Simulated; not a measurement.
# GaH3S2Si: a spread of methods and bases, part 2 of 2

Gaussian basis; the settings change from run to run.

### Step 7. CCSD(T)/pcseg-2

Set apart from the defaults: atoms shaken by 0.08 Å, 1 DIIS vectors, the search for lower states set to full.

Contents of in.yaml:

```yaml
crystal:
  periodic: [false, false, false]
  atoms:
    - {symbol: Si, position_ang: [-0.824766, 0.660634, 0.404629]}
    - {symbol: S, position_ang: [-0.174131, -0.868684, 1.868830]}
    - {symbol: S, position_ang: [1.271554, -1.778181, 0.387866]}
    - {symbol: Ga, position_ang: [0.731101, -0.361834, -1.081529]}
    - {symbol: H, position_ang: [-0.500166, 1.976473, 0.854576]}
    - {symbol: H, position_ang: [-2.154937, 0.560419, 0.042728]}
    - {symbol: H, position_ang: [1.567956, -0.254003, -2.670557]}
basis:
  gaussian: {orbitals: pcseg-2}
hamiltonian: {xc: {name: HF}}
correlation: {method: ccsd_t, diis_vectors: 1}
scf: {lower_state_search: full}
```

Started as:

```console
$ dft run in.yaml --threads 4 --pin off --events-out ev --progress --plain --max-ram 10444MiB
```

What it wrote:

```text
Functional definition: HF
  name "HF"
  cite "Fock, Z. Phys. 61, 126 (1930) doi:10.1007/BF01340294"
  parent pbe
  exchange = exact_x
  correlation = 0
1192 factors; integrals over basis functions are off by at most 1.0e-3 eV
mean field evaluation 1: about -81878.5650 eV, gradient 1.6e1 eV
mean field evaluation 2: about -81878.8401 eV, gradient 1.7e1 eV
mean field evaluation 4: about -81880.2301 eV, gradient 3.0e0 eV
mean field evaluation 8: about -81880.2667 eV, gradient 1.7e-1 eV
mean field evaluation 16: about -81880.2670 eV, gradient 1.2e-6 eV
mean field -81880.26695685 eV, -3009.0443102258 hartree, gradient 1.2e-6 eV, S^2 0.000000; 0 other end points of the search recorded, 0 dependent functions left out
24 core orbitals not correlated: weight in the atoms' cores, before any rotation towards them, 1.000 or more for the frozen orbitals, at most 0.000 for the correlated occupied ones
reference -81880.26695685 eV, -3009.0443102258 hartree; 16, 16 occupied and 147, 147 virtual orbitals, 1192 factors
second order -16.01766535 eV of doubles, -0.00000000 eV of singles
cycle   1  -16.71949561 eV  change   -7.0e-1 eV  update   1.2e-1
cycle   2  -17.34090939 eV  change   -6.2e-1 eV  update   3.7e-2
cycle   3  -17.35495713 eV  change   -1.4e-2 eV  update   1.9e-2
cycle   4  -17.42780339 eV  change   -7.3e-2 eV  update   8.1e-3
cycle   5  -17.42595648 eV  change    1.8e-3 eV  update   5.1e-3
cycle   6  -17.43865874 eV  change   -1.3e-2 eV  update   2.4e-3
cycle   7  -17.43664532 eV  change    2.0e-3 eV  update   1.7e-3
cycle   8  -17.43949761 eV  change   -2.9e-3 eV  update   9.7e-4
cycle   9  -17.43879979 eV  change    7.0e-4 eV  update   7.0e-4
cycle  10  -17.43970431 eV  change   -9.0e-4 eV  update   3.6e-4
cycle  11  -17.43945147 eV  change    2.5e-4 eV  update   2.7e-4
cycle  12  -17.43966436 eV  change   -2.1e-4 eV  update   1.7e-4
cycle  13  -17.43958411 eV  change    8.0e-5 eV  update   1.3e-4
cycle  14  -17.43968535 eV  change   -1.0e-4 eV  update   6.1e-5
cycle  15  -17.43966049 eV  change    2.5e-5 eV  update   4.8e-5
cycle  16  -17.43968014 eV  change   -2.0e-5 eV  update   3.1e-5
perturbative correction -0.92644338 eV, -0.0340461662 hartree
Total energy: -81898.63308036 eV, -3009.7192528160 hartree
```

Wall time 40 s (4 threads of Arm Neoverse V2, shared host); peak memory 1.6 GiB.

T1 0.015.

### Step 8. revPBE0/x2c-TZVPPall

Contents of in.yaml:

```yaml
crystal:
  periodic: [false, false, false]
  atoms:
    - {symbol: Si, position_ang: [-0.752919, 0.646980, 0.408071]}
    - {symbol: S, position_ang: [-0.067934, -0.864502, 1.798510]}
    - {symbol: S, position_ang: [1.309867, -1.731870, 0.455822]}
    - {symbol: Ga, position_ang: [0.786159, -0.295399, -1.159471]}
    - {symbol: H, position_ang: [-0.501375, 2.021106, 0.923689]}
    - {symbol: H, position_ang: [-2.213899, 0.529088, 0.145603]}
    - {symbol: H, position_ang: [1.440111, -0.305413, -2.572234]}
basis:
  gaussian: {orbitals: x2c-TZVPPall}
hamiltonian: {xc: {name: revPBE0}}
output: {forces: true}
```

Same command.

What it wrote:

```text
Functional definition: revPBE0
  name "revPBE0"
  cite "Zhang & Yang, Phys. Rev. Lett. 80, 890 (1998) doi:10.1103/PhysRevLett.80.890"
  cite "Adamo & Barone, J. Chem. Phys. 110, 6158 (1999) doi:10.1063/1.478522"
  cite "Perdew, Burke & Ernzerhof, Phys. Rev. Lett. 77, 3865 (1996) doi:10.1103/PhysRevLett.77.3865"
  parameter a = 0.25
  parameter kappa = 1.245
  parameter beta = 0.06672455060314922
  exchange = (1 - a)*pbe_x(kappa = kappa, mu = beta*pi^2/3) + a*exact_x
  correlation = pbe_c(beta = beta)
1498 factors; their error is unknown
mean field evaluation 1: about -82560.8172 eV, gradient 2.6e1 eV
mean field evaluation 2: about -82560.1891 eV, gradient 3.7e1 eV
mean field evaluation 4: about -82561.9770 eV, gradient 1.9e0 eV
mean field evaluation 8: about -82561.9881 eV, gradient 5.2e-2 eV
mean field evaluation 16: about -82562.2317 eV, gradient 5.3e-5 eV
mean field -82562.23171408 eV, -3034.1060528017 hartree, gradient 5.3e-5 eV, S^2 0.000000; 0 other end points of the search recorded, 0 dependent functions left out
the calculation of the forces begins
reference -82562.23175254 eV, -3034.1060542151 hartree; 40, 40 occupied and 176, 176 virtual orbitals, 1498 factors
Total energy: -82562.23175254 eV, -3034.1060542151 hartree
Relativity: scalar
Atom 0 at    -0.752919     0.646980     0.408071 Å, force    -0.004632     0.029147    -0.044759 eV/Å
Atom 1 at    -0.067934    -0.864502     1.798510 Å, force    -0.029291    -0.025407     0.112255 eV/Å
Atom 2 at     1.309867    -1.731870     0.455822 Å, force     0.076084    -0.070553    -0.031366 eV/Å
Atom 3 at     0.786159    -0.295399    -1.159471 Å, force     0.026589     0.036100    -0.127019 eV/Å
Atom 4 at    -0.501375     2.021106     0.923689 Å, force    -0.003860     0.022584    -0.004229 eV/Å
Atom 5 at    -2.213899     0.529088     0.145603 Å, force    -0.017766     0.009916    -0.010976 eV/Å
Atom 6 at     1.440111    -0.305413    -2.572234 Å, force    -0.047123    -0.001787     0.106094 eV/Å
Dipole moment:    -0.105102     0.335732    -0.415292 e Å
```

Run time: 4.1 s. Hardware: 4 threads of Arm Neoverse V2, shared host; peak memory 0.74 GiB.

Largest force 0.135 eV/Å, dipole 2.61 D.

### Step 9. PBE-QIDH/6-31G*

Changes to in.yaml since step 8:

```diff
@@ -11,4 +11,4 @@
 basis:
-  gaussian: {orbitals: x2c-TZVPPall}
-hamiltonian: {xc: {name: revPBE0}}
+  gaussian: {orbitals: "6-31G*"}
+hamiltonian: {xc: {name: PBE-QIDH}}
 output: {forces: true}
```

Launched as before.

What it wrote:

```text
Functional definition: PBE-QIDH
  name "PBE-QIDH"
  cite "Brémond, Sancho-García, Pérez-Jiménez & Adamo, J. Chem. Phys. 141, 031101 (2014) doi:10.1063/1.4890314"
  cite "Perdew, Burke & Ernzerhof, Phys. Rev. Lett. 77, 3865 (1996) doi:10.1103/PhysRevLett.77.3865"
  parameter a = 3^(-1/3)
  parameter c = 1/3
  exchange = (1 - a)*pbe_x + a*exact_x
  correlation = (1 - c)*pbe_c + c*(mp2_os + mp2_ss)
904 factors; integrals over basis functions are off by at most 7.6e-4 eV
mean field evaluation 1: about -81925.2583 eV, gradient 1.4e1 eV
mean field evaluation 2: about -81925.4049 eV, gradient 1.4e1 eV
mean field evaluation 4: about -81926.2118 eV, gradient 2.6e0 eV
mean field evaluation 8: about -81926.2279 eV, gradient 1.6e-1 eV
mean field evaluation 16: about -81926.2280 eV, gradient 3.4e-4 eV
mean field -81926.22799521 eV, -3010.7333472323 hartree, gradient 9.8e-6 eV, S^2 0.000000; 0 other end points of the search recorded, 0 dependent functions left out
24 core orbitals not correlated: weight in the atoms' cores, before any rotation towards them, 1.000 or more for the frozen orbitals, at most 0.000 for the correlated occupied ones
reference -81926.22800947 eV, -3010.7333477562 hartree; 16, 16 occupied and 58, 58 virtual orbitals, 904 factors
second order -17.46541508 eV of doubles, -0.00000000 eV of singles
the calculation of the forces begins
Total energy: -81932.04981450 eV, -3010.9472951447 hartree
Atom 0 at    -0.752919     0.646980     0.408071 Å, force    -0.167367     0.160377     0.061033 eV/Å
Atom 1 at    -0.067934    -0.864502     1.798510 Å, force    -0.069562     0.084269    -0.009479 eV/Å
Atom 2 at     1.309867    -1.731870     0.455822 Å, force     0.113535    -0.037086    -0.178108 eV/Å
Atom 3 at     0.786159    -0.295399    -1.159471 Å, force     0.044077    -0.116415     0.127902 eV/Å
Atom 4 at    -0.501375     2.021106     0.923689 Å, force    -0.009461    -0.102515    -0.045894 eV/Å
Atom 5 at    -2.213899     0.529088     0.145603 Å, force     0.112539     0.003097     0.009058 eV/Å
Atom 6 at     1.440111    -0.305413    -2.572234 Å, force    -0.023761     0.008273     0.035488 eV/Å
Dipole moment:    -0.156141     0.453910    -0.529909 e Å
```

Wall time 4.6 s (4 threads of Arm Neoverse V2, shared host).

Largest force 0.240 eV/Å, dipole 3.43 D.

### Step 10. LC-wPBE/cc-pVDZ

Set apart from the defaults: coordinates scaled by 1.05.

Contents of in.yaml:

```yaml
crystal:
  periodic: [false, false, false]
  atoms:
    - {symbol: Si, position_ang: [-0.790565, 0.679329, 0.428474]}
    - {symbol: S, position_ang: [-0.071331, -0.907727, 1.888435]}
    - {symbol: S, position_ang: [1.375360, -1.818464, 0.478613]}
    - {symbol: Ga, position_ang: [0.825467, -0.310169, -1.217445]}
    - {symbol: H, position_ang: [-0.526444, 2.122162, 0.969874]}
    - {symbol: H, position_ang: [-2.324594, 0.555542, 0.152883]}
    - {symbol: H, position_ang: [1.512117, -0.320684, -2.700846]}
basis:
  gaussian: {orbitals: cc-pVDZ}
hamiltonian: {xc: {name: LC-wPBE}}
output: {forces: true}
```

The command is unchanged.

What it wrote:

```text
Functional definition: LC-wPBE
  name "LC-wPBE"
  cite "Vydrov & Scuseria, J. Chem. Phys. 125, 234109 (2006) doi:10.1063/1.2409292"
  cite "Heyd & Scuseria, J. Chem. Phys. 120, 7274 (2004) doi:10.1063/1.1668634"
  cite "Ernzerhof & Perdew, J. Chem. Phys. 109, 3313 (1998) doi:10.1063/1.476928"
  cite "Perdew, Burke & Ernzerhof, Phys. Rev. Lett. 77, 3865 (1996) doi:10.1103/PhysRevLett.77.3865"
  parent pbe
  parameter omega = 0.4/bohr
  exchange = pbe_x_sr(omega) + exact_x_lr(omega)
  correlation = pbe_c
1292 factors; their error is unknown
385 factors; integrals over basis functions are off by at most 1.9e-5 eV
mean field evaluation 1: about -81957.9019 eV, gradient 1.7e1 eV
mean field evaluation 2: about -81958.7841 eV, gradient 1.1e1 eV
mean field evaluation 4: about -81959.1830 eV, gradient 7.4e-1 eV
mean field evaluation 8: about -81959.1449 eV, gradient 7.7e-2 eV
mean field evaluation 16: about -81959.1450 eV, gradient 4.1e-5 eV
mean field -81959.14498328 eV, -3011.9430242317 hartree, gradient 4.1e-5 eV, S^2 0.000000; 0 other end points of the search recorded, 0 dependent functions left out
the calculation of the forces begins
reference -81959.14498328 eV, -3011.9430242319 hartree; 40, 40 occupied and 56, 56 virtual orbitals, 1292 factors
Total energy: -81959.14498328 eV, -3011.9430242319 hartree
Atom 0 at    -0.790565     0.679329     0.428474 Å, force     0.193488    -0.329458     0.214508 eV/Å
Atom 1 at    -0.071331    -0.907727     1.888435 Å, force     0.463700     0.365633    -1.704824 eV/Å
Atom 2 at     1.375360    -1.818464     0.478613 Å, force    -1.151588     1.393024    -0.161744 eV/Å
Atom 3 at     0.825467    -0.310169    -1.217445 Å, force     0.060225    -0.455791     0.749563 eV/Å
Atom 4 at    -0.526444     2.122162     0.969874 Å, force    -0.158575    -1.049983    -0.381972 eV/Å
Atom 5 at    -2.324594     0.555542     0.152883 Å, force     1.110689     0.054738     0.193577 eV/Å
Atom 6 at     1.512117    -0.320684    -2.700846 Å, force    -0.517938     0.021837     1.090891 eV/Å
Dipole moment:    -0.144915     0.483248    -0.611187 e Å
```

Run time: 1.6 s. Hardware: 4 threads of Arm Neoverse V2, shared host.

Largest force 1.815 eV/Å, dipole 3.81 D.

### Step 11. All runs side by side

```csv
level,charge,multiplicity,geometry,functions,energy (eV),time
SPW92/6-31G*,0,1,"relaxed, point charge",98,-81778.867,0.7 s
BLYP/def2-mTZVP,0,1,relaxed,111,-81978.740,1.1 s
revPBE/cc-pVTZ,0,1,"relaxed, point charge",187,-81969.449,11 s
wPBEh/def2-mTZVP,-1,2,relaxed,111,-81960.807,5.5 s
wB97X/STO-3G,1,2,"relaxed, point charge",48,-81027.869,15 s
CCSD(T)/pcseg-2,0,1,shaken,187,-81898.633,40 s
revPBE0/x2c-TZVPPall,0,1,relaxed,216,-82562.232,4.1 s
PBE-QIDH/6-31G*,0,1,relaxed,98,-81932.050,4.6 s
LC-wPBE/cc-pVDZ,0,1,scaled,96,-81959.145,1.6 s
```

### Step 12. What came out

This closing draws on all 2 parts.

| quantity | value |
| --- | --- |
| runs | 9 |
| quickest | SPW92/6-31G*, 0.7 s |
| slowest | CCSD(T)/pcseg-2, 40 s |
| spread of total energies, same state and geometry | 630.2 eV |
| dipole, same state and geometry | 2.61 to 3.43 D |

What this shows: Run time spans a factor of 57, from SPW92/6-31G* to CCSD(T)/pcseg-2. The jobs differ in tasks and options as well as level. The totals spread over 630 eV; they can't be compared across methods or bases. Some of these runs are scalar-relativistic and others not, which shifts the totals of all-electron atoms past neon by several eV an atom and more; core potentials, where a basis has them, take the core out of the total altogether. At the PBE0-D4/def2-TZVP geometry and in the same state, the sound runs without point charges leave forces up to 1.33 eV/Å (BLYP/def2-mTZVP), against 1.8 eV/Å where the atoms were moved. At that geometry and state the dipole changes by 31 % between the lowest and highest value.
